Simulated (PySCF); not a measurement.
**H2Se (hydrogen selenide) at r2SCAN/SBKJC (core potential)**

Aim: the vertical ionisation energy of H2Se (hydrogen selenide) at r2SCAN/SBKJC (core potential), from 2 runs. The job is set up through a Python script.

Program for the calculation: PySCF 2.14.0.

9 further runs of the same task are left out: 9 set aside as unsound or not needed.

**Measured values to compare with.**

NIST CCCBDB quotes, for the gas: dipole moment 0.63 D.

The results are compared with them further down.

## (1) The structure to begin with

H2Se: 3 atoms, total charge 0, spin state singlet. SMILES: `[SeH2]`. The shape is that of a PBE0-D4/def2-TZVP optimisation.

Bond lengths: Se1–H2 1.467 Å, Se1–H3 1.467 Å. Angles: H2–Se1–H3 91.2°.

## (2) The energy at r2SCAN/SBKJC (core potential)

Input file input.py:

```python
from pyscf import gto, dft

system = gto.Mole()
system.atom = '''
Se       0.560660      -0.274700       0.280190
H        0.045430       1.091880       0.143880
H       -0.606090      -0.817190      -0.424060
'''
system.basis = 'sbkjc'
system.max_memory = 1860
system.spin = 0
system.verbose = 3
system.ecp = {'Se': 'sbkjc'}
system.build()

mf = dft.RKS(system)
mf.xc = 'r2scan'
mf.grids.level = 5
mf.conv_tol = 1e-10
mf.kernel()
if not mf.converged:
    mf = mf.newton().run(mf.mo_coeff, mf.mo_occ)

etot = mf.e_tot
print('E = %.10f Eh' % etot)
```

Launch:

```
OMP_NUM_THREADS=1 python input.py
```

The log of the run:

```text
converged SCF energy = -10.5212739137175
E = -10.5212739137 Eh
```

Run time: 0.94 s. Hardware: 1 thread of AMD EPYC 9R45 (Zen 5), shared host; peak memory 0.16 GiB.

## (3) The doublet cation

Input file calc.py:

```python
from pyscf import gto, dft

mol = gto.M(
    atom='Se 0.560660 -0.274700 0.280190; H 0.045430 1.091880 0.143880; H -0.606090 -0.817190 -0.424060',
    verbose=3,
    charge=1,
    ecp={'Se': 'sbkjc'},
    max_memory=1860,
    spin=1,
    basis='sbkjc',
)

mf = dft.UKS(mol, xc='r2scan')
mf.conv_tol = 1e-10
mf.grids.level = 5
mf.kernel()
if not mf.converged:
    mf = mf.newton().run(mf.mo_coeff, mf.mo_occ)

e_final = mf.e_tot
print('Final energy', e_final)
```

Launch:

```
OMP_NUM_THREADS=1 python calc.py
```

The log of the run:

```text
converged SCF energy = -10.1591517472753  <S^2> = 0.75349447  2S+1 = 2.0034914
Final energy -10.159151747275331
```

Wall time 1.6 s (1 thread of AMD EPYC 9R45 (Zen 5), shared host); peak memory 0.17 GiB.

## (4) Summary of results

Level: r2SCAN/SBKJC (core potential).

| quantity | value |
| --- | --- |
| singlet H2Se: total energy | -10.52127 Eh |
| singlet H2Se: dipole moment | 1.82 D |
| singlet H2Se: HOMO energy | -6.14 eV |
| singlet H2Se: LUMO energy | -0.10 eV |
| singlet H2Se: HOMO–LUMO gap | 6.03 eV |
| doublet cation: total energy | -10.15915 Eh |
| doublet cation: HOMO energy (highest over α and β) | -16.16 eV |
| doublet cation: LUMO energy (lowest over α and β) | -13.25 eV |
| doublet cation: ⟨S²⟩ | 0.753 |
| vertical ionisation energy (to the doublet cation) | 9.854 eV |

**Reading.** The vertical ionisation energy comes to 9.85 eV (227 kcal/mol). −ε(HOMO) before ionisation, 6.14 eV, is 3.72 eV below this ionisation energy. At r2SCAN/SBKJC: Experiment gives 0.63 D for the dipole moment (NIST CCCBDB), so the computed value is 1.19 D (189 %) too high. Mulliken charges (doublet cation) run from +0.15 on H2 to +0.71 on Se1.
